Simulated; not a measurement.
**RuSiH2+ (doublet): PBE, r2SCAN, PBE0, B3LYP, wB97M-V, B2PLYP, RPA-PBE over vertical gaps between states, def2-TZVPP**

How well do these functionals follow the top wave-function level for RuSiH2+ (doublet) over vertical gaps between states?

The runs use an electronic-structure code, Gaussian basis; def2-TZVPP, all electrons in the functionals, frozen cores in the correlation of double hybrids and RPA.

Plan: PBE, r2SCAN, PBE0, B3LYP, wB97M-V, B2PLYP, RPA-PBE, at charge 1, doublet; charge 1, quartet.

2 further runs of the same task are left out: 2 set aside as unsound or not needed.

## 1. What is computed

The geometry is a PBE0/def2-TZVP stationary point (not a proven minimum). No spin-orbit coupling is included. Elements past krypton take def2 core potentials.

4 atoms, charge 1, spin multiplicity 2.

Atoms are counted from 1 here; the program's logs count them from 0.

Bond lengths: Ru1–Si2 2.207 Å, Si2–H3 1.486 Å, Si2–H4 1.486 Å. Angles: Ru1–Si2–H3 124.7°, Ru1–Si2–H4 124.7°, H3–Si2–H4 110.6°.

No dispersion term is added; wB97M-V holds VV10 nonlocal correlation. B3LYP takes the VWN-RPA correlation.

The geometry shown and the zero of energy belong to the point charge 1, doublet. The yardstick, UCCSD(T), and other wave-function levels (R restricted, U unrestricted, valence and pair active spaces) come from earlier runs.

## 2. PBE, charge 1, doublet

in.yaml

```yaml
crystal:
  periodic: [false, false, false]
  atoms:
    - {symbol: Ru, position_ang: [0.000000, 0.000000, 0.519558]}
    - {symbol: Si, position_ang: [0.000000, 0.000000, -1.687844]}
    - {symbol: H, position_ang: [0.000000, 1.222304, -2.533795]}
    - {symbol: H, position_ang: [0.000000, -1.222304, -2.533795]}
basis:
  gaussian: {orbitals: def2-TZVPP}
total_charge: 1
magnetization: {spin_polarized: true, initial_magnetization: 1}
hamiltonian: {xc: {name: PBE}}
output: {orbitals: {seedname: orbitals}}
```

The run is started by

```sh
$ dft run in.yaml --threads 2 --pin off --events-out ev --progress --plain --max-ram 24576MiB --backend cuda --devices 0, --max-vram 18GiB
```

Log:

```text
Functional definition: PBE
  name "PBE"
  cite "Perdew, Burke & Ernzerhof, Phys. Rev. Lett. 77, 3865 (1996) doi:10.1103/PhysRevLett.77.3865"
  parent pbe
  parameter kappa = 0.804
  parameter beta = 0.06672455060314922
  exchange = pbe_x(kappa = kappa, mu = beta*pi^2/3)
  correlation = pbe_c(beta = beta)
735 factors; their error is unknown
mean field evaluation 1: about -10438.1458 eV, gradient 9.7e1 eV
mean field evaluation 2: about -10036.9162 eV, gradient 2.0e2 eV
mean field evaluation 4: about -10443.9451 eV, gradient 8.0e1 eV
mean field evaluation 8: about -10479.3568 eV, gradient 1.7e0 eV
mean field evaluation 16: about -10479.3531 eV, gradient 1.9e-2 eV
mean field evaluation 32: about -10479.5782 eV, gradient 1.6e-2 eV
mean field evaluation 64: about -10479.0425 eV, gradient 1.5e-5 eV
mean field evaluation 96: about -10479.1380 eV, gradient 2.7e0 eV
mean field evaluation 128: about -10479.5731 eV, gradient 4.7e-2 eV
mean field evaluation 160: about -10479.5775 eV, gradient 1.0e-2 eV
mean field evaluation 192: about -10479.5112 eV, gradient 2.3e0 eV
mean field evaluation 224: about -10478.9886 eV, gradient 6.3e-1 eV
mean field evaluation 256: about -10478.9965 eV, gradient 6.2e-2 eV
mean field -10479.57875189 eV, -385.1174158184 hartree, gradient 3.9e-6 eV, S^2 1.466404; 12 other end points of the search recorded, 0 dependent functions left out
reference -10479.57879606 eV, -385.1174174415 hartree; 16, 15 occupied and 110, 111 virtual orbitals, 735 factors
Total energy: -10479.57879606 eV, -385.1174174415 hartree
```

It took 16 s on 1 × H100 (card shared with other runs) with 2 threads of AMD EPYC 7R13, shared host; peak host memory 0.8 GiB.

From the report: ⟨S²⟩ of the determinant 1.466 (pure doublet: 0.75). The determinant is far from a pure spin state, so its energy mixes those of several spin states (harmless only where they are near-degenerate, as at dissociation).

## 3. PBE, charge 1, quartet

Edit in.yaml of step 2 so:

```diff
@@ -10,3 +10,3 @@
 total_charge: 1
-magnetization: {spin_polarized: true, initial_magnetization: 1}
+magnetization: {spin_polarized: true, initial_magnetization: 3}
 hamiltonian: {xc: {name: PBE}}
```

The command is unchanged.

Log:

```text
Functional definition: PBE
  name "PBE"
  cite "Perdew, Burke & Ernzerhof, Phys. Rev. Lett. 77, 3865 (1996) doi:10.1103/PhysRevLett.77.3865"
  parent pbe
  parameter kappa = 0.804
  parameter beta = 0.06672455060314922
  exchange = pbe_x(kappa = kappa, mu = beta*pi^2/3)
  correlation = pbe_c(beta = beta)
735 factors; their error is unknown
mean field evaluation 1: about -10451.9792 eV, gradient 7.8e1 eV
mean field evaluation 2: about -10064.7270 eV, gradient 1.8e2 eV
mean field evaluation 4: about -10476.1490 eV, gradient 3.1e1 eV
mean field evaluation 8: about -10479.9979 eV, gradient 1.8e-1 eV
mean field evaluation 16: about -10479.9790 eV, gradient 1.3e-3 eV
mean field evaluation 32: about -10479.5385 eV, gradient 1.3e0 eV
mean field evaluation 64: about -10479.5395 eV, gradient 3.9e-1 eV
mean field evaluation 96: about -10478.8938 eV, gradient 9.0e-1 eV
mean field evaluation 128: about -10479.5395 eV, gradient 3.9e-1 eV
mean field -10479.97902485 eV, -385.1321255785 hartree, gradient 3.8e-6 eV, S^2 3.780318; 16 other end points of the search recorded, 0 dependent functions left out
reference -10479.97907255 eV, -385.1321273313 hartree; 17, 14 occupied and 109, 112 virtual orbitals, 735 factors
Total energy: -10479.97907255 eV, -385.1321273313 hartree
```

It took 20 s on 1 × H100 (card shared with other runs) with 2 threads of AMD EPYC 7R13, shared host; peak host memory 0.79 GiB.

From the report: ⟨S²⟩ of the determinant 3.780 (pure quartet: 3.75).

From charge 1, doublet: -9.2 kcal/mol.

## 4. r2SCAN, charge 1, doublet

Edit in.yaml of step 3 so:

```diff
@@ -10,4 +10,3 @@
 total_charge: 1
-magnetization: {spin_polarized: true, initial_magnetization: 3}
-hamiltonian: {xc: {name: PBE}}
-output: {orbitals: {seedname: orbitals}}
+magnetization: {spin_polarized: true, initial_magnetization: 1}
+hamiltonian: {xc: {name: r2SCAN}}
```

Same command.

Log:

```text
Functional definition: r2SCAN
  name "r2SCAN"
  cite "Furness, Kaplan, Ning, Perdew & Sun, J. Phys. Chem. Lett. 11, 8208 (2020) doi:10.1021/acs.jpclett.0c02405"
  cite "Furness, Kaplan, Ning, Perdew & Sun, J. Phys. Chem. Lett. 11, 9248 (2020) doi:10.1021/acs.jpclett.0c03077"
  parent r2scan
  parameter k0 = 0.174
  parameter k1 = 0.065
  parameter a1 = 4.9479
  exchange = r2scan_x(k0 = k0, k1 = k1, a1 = a1)
  correlation = r2scan_c
735 factors; their error is unknown
mean field evaluation 1: about -10442.7642 eV, gradient 9.5e1 eV
mean field evaluation 2: about -10052.5412 eV, gradient 2.0e2 eV
mean field evaluation 4: about -10442.4243 eV, gradient 8.5e1 eV
mean field evaluation 8: about -10481.7585 eV, gradient 5.0e-1 eV
mean field evaluation 16: about -10483.2177 eV, gradient 1.0e0 eV
mean field evaluation 32: about -10483.3041 eV, gradient 4.1e-2 eV
mean field evaluation 64: about -10482.0800 eV, gradient 1.0e1 eV
mean field evaluation 96: about -10482.7660 eV, gradient 8.3e-1 eV
mean field evaluation 128: about -10482.6800 eV, gradient 8.4e-1 eV
mean field evaluation 160: about -10483.2719 eV, gradient 4.9e-4 eV
mean field evaluation 192: about -10483.2793 eV, gradient 5.3e-1 eV
mean field evaluation 224: about -10483.2906 eV, gradient 3.0e-2 eV
mean field evaluation 256: about -10483.2849 eV, gradient 5.4e-1 eV
mean field -10483.30410079 eV, -385.2543198653 hartree, gradient 3.7e-6 eV, S^2 1.558244; 16 other end points of the search recorded, 0 dependent functions left out
reference -10483.30411687 eV, -385.2543204561 hartree; 16, 15 occupied and 110, 111 virtual orbitals, 735 factors
Total energy: -10483.30411687 eV, -385.2543204561 hartree
```

Run time: 41 s. Hardware: 1 × H100 (card shared with other runs) with 2 threads of AMD EPYC 7R13, shared host; peak host memory 0.83 GiB.

From the report: ⟨S²⟩ of the determinant 1.558 (pure doublet: 0.75). The determinant is far from a pure spin state, so its energy mixes those of several spin states (harmless only where they are near-degenerate, as at dissociation).

## 5. r2SCAN, charge 1, quartet

Edit in.yaml of step 4 so:

```diff
@@ -10,3 +10,4 @@
 total_charge: 1
-magnetization: {spin_polarized: true, initial_magnetization: 1}
+magnetization: {spin_polarized: true, initial_magnetization: 3}
 hamiltonian: {xc: {name: r2SCAN}}
+output: {forces: true}
```

The command is unchanged.

Log:

```text
Functional definition: r2SCAN
  name "r2SCAN"
  cite "Furness, Kaplan, Ning, Perdew & Sun, J. Phys. Chem. Lett. 11, 8208 (2020) doi:10.1021/acs.jpclett.0c02405"
  cite "Furness, Kaplan, Ning, Perdew & Sun, J. Phys. Chem. Lett. 11, 9248 (2020) doi:10.1021/acs.jpclett.0c03077"
  parent r2scan
  parameter k0 = 0.174
  parameter k1 = 0.065
  parameter a1 = 4.9479
  exchange = r2scan_x(k0 = k0, k1 = k1, a1 = a1)
  correlation = r2scan_c
735 factors; their error is unknown
mean field evaluation 1: about -10456.6741 eV, gradient 7.6e1 eV
mean field evaluation 2: about -10080.6053 eV, gradient 1.8e2 eV
mean field evaluation 4: about -10470.0168 eV, gradient 5.4e1 eV
mean field evaluation 8: about -10483.8833 eV, gradient 7.5e-1 eV
mean field evaluation 16: about -10483.8684 eV, gradient 9.9e-4 eV
mean field evaluation 32: about -10483.3757 eV, gradient 8.8e-1 eV
mean field evaluation 64: about -10483.3923 eV, gradient 6.1e-1 eV
mean field evaluation 96: about -10483.7614 eV, gradient 6.5e-1 eV
mean field -10483.86839650 eV, -385.2750573500 hartree, gradient 5.6e-6 eV, S^2 3.798931; 11 other end points of the search recorded, 0 dependent functions left out
the calculation of the forces begins
reference -10483.86841395 eV, -385.2750579914 hartree; 17, 14 occupied and 109, 112 virtual orbitals, 735 factors
Total energy: -10483.86841395 eV, -385.2750579914 hartree
Atom 0 at     0.000000     0.000000     0.519558 Å, force    -0.000000     0.000000     0.262535 eV/Å
Atom 1 at     0.000000     0.000000    -1.687844 Å, force     0.000000    -0.000000    -0.270288 eV/Å
Atom 2 at     0.000000     1.222304    -2.533795 Å, force    -0.000000    -0.053103     0.003876 eV/Å
Atom 3 at     0.000000    -1.222304    -2.533795 Å, force    -0.000000     0.053103     0.003877 eV/Å
Dipole moment:     0.000000    -0.000000    -0.040195 e Å
```

Wall time 18 s (1 × H100 (card shared with other runs) with 2 threads of AMD EPYC 7R13, shared host); peak host memory 0.83 GiB.

From the report: ⟨S²⟩ of the determinant 3.799 (pure quartet: 3.75).

From charge 1, doublet: -13.0 kcal/mol.

## 6. PBE0, charge 1, doublet

Edit in.yaml of step 5 so:

```diff
@@ -10,4 +10,4 @@
 total_charge: 1
-magnetization: {spin_polarized: true, initial_magnetization: 3}
-hamiltonian: {xc: {name: r2SCAN}}
-output: {forces: true}
+magnetization: {spin_polarized: true, initial_magnetization: 1}
+hamiltonian: {xc: {name: PBE0}}
+output: {orbitals: {seedname: orbitals}}
```

Same command.

Log:

```text
Functional definition: PBE0
  name "PBE0"
  cite "Adamo & Barone, J. Chem. Phys. 110, 6158 (1999) doi:10.1063/1.478522"
  cite "Perdew, Burke & Ernzerhof, Phys. Rev. Lett. 77, 3865 (1996) doi:10.1103/PhysRevLett.77.3865"
  parent pbe
  parameter a = 0.25
  parameter kappa = 0.804
  parameter beta = 0.06672455060314922
  exchange = (1 - a)*pbe_x(kappa = kappa, mu = beta*pi^2/3) + a*exact_x
  correlation = pbe_c(beta = beta)
790 factors; their error is unknown
mean field evaluation 1: about -10441.3739 eV, gradient 9.1e1 eV
mean field evaluation 2: about -10063.3272 eV, gradient 1.9e2 eV
mean field evaluation 4: about -10467.2382 eV, gradient 5.0e1 eV
mean field evaluation 8: about -10478.9982 eV, gradient 7.7e-1 eV
mean field evaluation 16: about -10479.0092 eV, gradient 1.8e-1 eV
mean field evaluation 32: about -10469.7051 eV, gradient 3.2e1 eV
mean field evaluation 64: about -10479.3016 eV, gradient 5.2e-1 eV
mean field evaluation 96: about -10479.3139 eV, gradient 1.5e-2 eV
mean field -10479.31451672 eV, -385.1077053549 hartree, gradient 2.5e-6 eV, S^2 1.519030; 4 other end points of the search recorded, 0 dependent functions left out
reference -10479.31454951 eV, -385.1077065600 hartree; 16, 15 occupied and 110, 111 virtual orbitals, 790 factors
Total energy: -10479.31454951 eV, -385.1077065600 hartree
```

Run time: 17 s. Hardware: 1 × H100 (card shared with other runs) with 2 threads of AMD EPYC 7R13, shared host; peak host memory 0.81 GiB.

From the report: ⟨S²⟩ of the determinant 1.519 (pure doublet: 0.75). The determinant is far from a pure spin state, so its energy mixes those of several spin states (harmless only where they are near-degenerate, as at dissociation).

## 7. PBE0, charge 1, quartet

Edit in.yaml of step 6 so:

```diff
@@ -10,4 +10,4 @@
 total_charge: 1
-magnetization: {spin_polarized: true, initial_magnetization: 1}
+magnetization: {spin_polarized: true, initial_magnetization: 3}
 hamiltonian: {xc: {name: PBE0}}
-output: {orbitals: {seedname: orbitals}}
+output: {forces: true, orbitals: {seedname: orbitals}}
```

Launched as before.

Log:

```text
Functional definition: PBE0
  name "PBE0"
  cite "Adamo & Barone, J. Chem. Phys. 110, 6158 (1999) doi:10.1063/1.478522"
  cite "Perdew, Burke & Ernzerhof, Phys. Rev. Lett. 77, 3865 (1996) doi:10.1103/PhysRevLett.77.3865"
  parent pbe
  parameter a = 0.25
  parameter kappa = 0.804
  parameter beta = 0.06672455060314922
  exchange = (1 - a)*pbe_x(kappa = kappa, mu = beta*pi^2/3) + a*exact_x
  correlation = pbe_c(beta = beta)
790 factors; their error is unknown
mean field evaluation 1: about -10455.0760 eV, gradient 7.2e1 eV
mean field evaluation 2: about -10094.9934 eV, gradient 1.8e2 eV
mean field evaluation 4: about -10475.2384 eV, gradient 3.0e1 eV
mean field evaluation 8: about -10479.3838 eV, gradient 3.7e-1 eV
mean field evaluation 16: about -10479.4247 eV, gradient 4.3e-3 eV
mean field evaluation 32: about -10479.8546 eV, gradient 1.9e-1 eV
mean field evaluation 64: about -10479.7565 eV, gradient 6.3e-1 eV
mean field -10479.85544712 eV, -385.1275841805 hartree, gradient 8.4e-6 eV, S^2 3.784948; 5 other end points of the search recorded, 0 dependent functions left out
the calculation of the forces begins
reference -10479.85548285 eV, -385.1275854935 hartree; 17, 14 occupied and 109, 112 virtual orbitals, 790 factors
Total energy: -10479.85548285 eV, -385.1275854935 hartree
Atom 0 at     0.000000     0.000000     0.519558 Å, force     0.000000     0.000000     0.474038 eV/Å
Atom 1 at     0.000000     0.000000    -1.687844 Å, force    -0.000000    -0.000000    -0.387908 eV/Å
Atom 2 at     0.000000     1.222304    -2.533795 Å, force     0.000000    -0.051974    -0.043065 eV/Å
Atom 3 at     0.000000    -1.222304    -2.533795 Å, force     0.000000     0.051974    -0.043065 eV/Å
Dipole moment:     0.000000    -0.000000    -0.049000 e Å
```

Wall time 9 s (1 × H100 (card shared with other runs) with 2 threads of AMD EPYC 7R13, shared host); peak host memory 0.81 GiB.

From the report: ⟨S²⟩ of the determinant 3.785 (pure quartet: 3.75).

From charge 1, doublet: -12.5 kcal/mol.

## 8. B3LYP, charge 1, doublet

Edit in.yaml of step 7 so:

```diff
@@ -10,4 +10,3 @@
 total_charge: 1
-magnetization: {spin_polarized: true, initial_magnetization: 3}
-hamiltonian: {xc: {name: PBE0}}
-output: {forces: true, orbitals: {seedname: orbitals}}
+magnetization: {spin_polarized: true, initial_magnetization: 1}
+hamiltonian: {xc: {name: B3LYP}}
```

Same command.

Log:

```text
Functional definition: B3LYP
  name "B3LYP"
  cite "Stephens, Devlin, Chabalowski & Frisch, J. Phys. Chem. 98, 11623 (1994) doi:10.1021/j100096a001"
  cite "Becke, Phys. Rev. A 38, 3098 (1988) doi:10.1103/PhysRevA.38.3098"
  cite "Lee, Yang & Parr, Phys. Rev. B 37, 785 (1988) doi:10.1103/PhysRevB.37.785"
  cite "Vosko, Wilk & Nusair, Can. J. Phys. 58, 1200 (1980) doi:10.1139/p80-159"
  parameter a0 = 0.2
  parameter ax = 0.72
  parameter ac = 0.81
  exchange = (1 - a0 - ax)*slater_x + ax*b88_x + a0*exact_x
  correlation = (1 - ac)*vwn_rpa_c + ac*lyp_c
775 factors; their error is unknown
mean field evaluation 1: about -10445.8913 eV, gradient 9.3e1 eV
mean field evaluation 2: about -10063.6493 eV, gradient 1.9e2 eV
mean field evaluation 4: about -10470.4454 eV, gradient 5.4e1 eV
mean field evaluation 8: about -10484.3122 eV, gradient 7.3e-1 eV
mean field evaluation 16: about -10484.3373 eV, gradient 4.1e-2 eV
mean field evaluation 32: about -10474.8334 eV, gradient 3.3e1 eV
mean field evaluation 64: about -10484.5413 eV, gradient 1.1e-5 eV
mean field evaluation 96: about -10484.5542 eV, gradient 4.1e-2 eV
mean field evaluation 128: about -10484.5241 eV, gradient 2.8e-1 eV
mean field evaluation 160: about -10484.5544 eV, gradient 6.0e-3 eV
mean field -10484.55459358 eV, -385.3002746277 hartree, gradient 9.3e-6 eV, S^2 1.477548; 5 other end points of the search recorded, 0 dependent functions left out
reference -10484.55482844 eV, -385.3002832586 hartree; 16, 15 occupied and 110, 111 virtual orbitals, 775 factors
Total energy: -10484.55482844 eV, -385.3002832586 hartree
```

It took 16 s on 1 × H100 (card shared with other runs) with 2 threads of AMD EPYC 7R13, shared host; peak host memory 0.81 GiB.

From the report: ⟨S²⟩ of the determinant 1.478 (pure doublet: 0.75). The determinant is far from a pure spin state, so its energy mixes those of several spin states (harmless only where they are near-degenerate, as at dissociation).

## 9. B3LYP, charge 1, quartet

Edit in.yaml of step 8 so:

```diff
@@ -10,3 +10,3 @@
 total_charge: 1
-magnetization: {spin_polarized: true, initial_magnetization: 1}
+magnetization: {spin_polarized: true, initial_magnetization: 3}
 hamiltonian: {xc: {name: B3LYP}}
```

Launched as before.

Log:

```text
Functional definition: B3LYP
  name "B3LYP"
  cite "Stephens, Devlin, Chabalowski & Frisch, J. Phys. Chem. 98, 11623 (1994) doi:10.1021/j100096a001"
  cite "Becke, Phys. Rev. A 38, 3098 (1988) doi:10.1103/PhysRevA.38.3098"
  cite "Lee, Yang & Parr, Phys. Rev. B 37, 785 (1988) doi:10.1103/PhysRevB.37.785"
  cite "Vosko, Wilk & Nusair, Can. J. Phys. 58, 1200 (1980) doi:10.1139/p80-159"
  parameter a0 = 0.2
  parameter ax = 0.72
  parameter ac = 0.81
  exchange = (1 - a0 - ax)*slater_x + ax*b88_x + a0*exact_x
  correlation = (1 - ac)*vwn_rpa_c + ac*lyp_c
775 factors; their error is unknown
mean field evaluation 1: about -10459.6845 eV, gradient 7.3e1 eV
mean field evaluation 2: about -10094.4794 eV, gradient 1.8e2 eV
mean field evaluation 4: about -10480.5347 eV, gradient 3.0e1 eV
mean field evaluation 8: about -10484.5873 eV, gradient 3.6e-1 eV
mean field evaluation 16: about -10484.6141 eV, gradient 2.9e-3 eV
mean field evaluation 32: about -10484.9773 eV, gradient 5.0e-2 eV
mean field evaluation 64: about -10484.7394 eV, gradient 4.9e0 eV
mean field -10484.97741223 eV, -385.3158129266 hartree, gradient 7.2e-6 eV, S^2 3.778443; 6 other end points of the search recorded, 0 dependent functions left out
reference -10484.97764741 eV, -385.3158215691 hartree; 17, 14 occupied and 109, 112 virtual orbitals, 775 factors
Total energy: -10484.97764741 eV, -385.3158215691 hartree
```

Wall time 8 s (1 × H100 (card shared with other runs) with 2 threads of AMD EPYC 7R13, shared host); peak host memory 0.8 GiB.

From the report: ⟨S²⟩ of the determinant 3.778 (pure quartet: 3.75).

From charge 1, doublet: -9.8 kcal/mol.

## 10. wB97M-V, charge 1, doublet

Edit in.yaml of step 9 so:

```diff
@@ -10,3 +10,4 @@
 total_charge: 1
-magnetization: {spin_polarized: true, initial_magnetization: 3}
-hamiltonian: {xc: {name: B3LYP}}
+magnetization: {spin_polarized: true, initial_magnetization: 1}
+hamiltonian: {xc: {name: wB97M-V}}
+output: {orbitals: {seedname: orbitals}}
```

Same command.

Log:

```text
Functional definition: wB97M-V
  name "wB97M-V"
  cite "Mardirossian & Head-Gordon, J. Chem. Phys. 144, 214110 (2016) doi:10.1063/1.4952647"
  cite "Becke, J. Chem. Phys. 107, 8554 (1997) doi:10.1063/1.475007"
  cite "Vydrov & Van Voorhis, J. Chem. Phys. 133, 244103 (2010) doi:10.1063/1.3521275"
  # Of w^i u^j: cxij and so on, Table III.
  parameter omega = 0.3/bohr
  parameter cx = 0.15
  parameter cx01 = 1.007
  parameter cx10 = 0.259
  parameter css00 = 0.443
  parameter css04 = -1.437
  parameter css10 = -4.535
  parameter css20 = -3.390
  parameter css43 = 4.278
  parameter cos00 = 1.000
  parameter cos10 = 1.358
  parameter cos20 = 2.924
  parameter cos21 = -8.812
  parameter cos60 = -1.390
  parameter cos61 = 9.142
  parameter b = 6.0
  parameter c = 0.01
  gx(w, u) = 1 - cx + cx01*u + cx10*w
  gss(w, u) = css00 + css04*u^4 + css10*w + css20*w^2 + css43*w^4*u^3
  gos(w, u) = cos00 + cos10*w + (cos20 + cos21*u)*w^2 + (cos60 + cos61*u)*w^6
  exchange = spin_sum(e_x_unif_sr(omega)*gx(b97_w, b97_u_x)) + cx*exact_x_sr(omega) + exact_x_lr(omega)
  correlation = spin_sum(e_c_pw_mod_same_spin*gss(b97_w, b97_u_same))
      + integral(e_c_pw_mod_opposite_spin*gos(b97_w_opposite, b97_u_opposite)) + vv10(b, c)
766 factors; their error is unknown
155 factors; integrals over basis functions are off by at most 1.2e-4 eV
mean field evaluation 1: about -10443.7285 eV, gradient 8.9e1 eV
mean field evaluation 2: about -10103.0237 eV, gradient 1.9e2 eV
mean field evaluation 4: about -10476.5704 eV, gradient 1.8e1 eV
mean field evaluation 8: about -10478.6430 eV, gradient 6.8e-1 eV
mean field evaluation 16: about -10478.6802 eV, gradient 8.6e-2 eV
mean field evaluation 32: about -10479.7755 eV, gradient 4.5e-2 eV
mean field evaluation 64: about -10443.7285 eV, gradient 8.9e1 eV
mean field evaluation 96: about -10479.2412 eV, gradient 1.1e-1 eV
mean field evaluation 128: about -10479.7786 eV, gradient 1.5e-1 eV
mean field evaluation 160: about -10479.7750 eV, gradient 7.6e-1 eV
mean field evaluation 192: about -10479.6576 eV, gradient 4.5e0 eV
mean field evaluation 224: about -10479.7790 eV, gradient 7.1e-6 eV
mean field -10479.77903541 eV, -385.1247761020 hartree, gradient 7.1e-6 eV, S^2 1.381991; 9 other end points of the search recorded, 0 dependent functions left out
reference -10479.77908703 eV, -385.1247779989 hartree; 16, 15 occupied and 110, 111 virtual orbitals, 766 factors
Total energy: -10479.77908703 eV, -385.1247779989 hartree
```

Run time: 48 s. Hardware: 1 × H100 (card shared with other runs) with 2 threads of AMD EPYC 7R13, shared host; peak host memory 0.92 GiB.

From the report: ⟨S²⟩ of the determinant 1.382 (pure doublet: 0.75). The determinant is far from a pure spin state, so its energy mixes those of several spin states (harmless only where they are near-degenerate, as at dissociation).

(Part 1 of 2 ends here.)
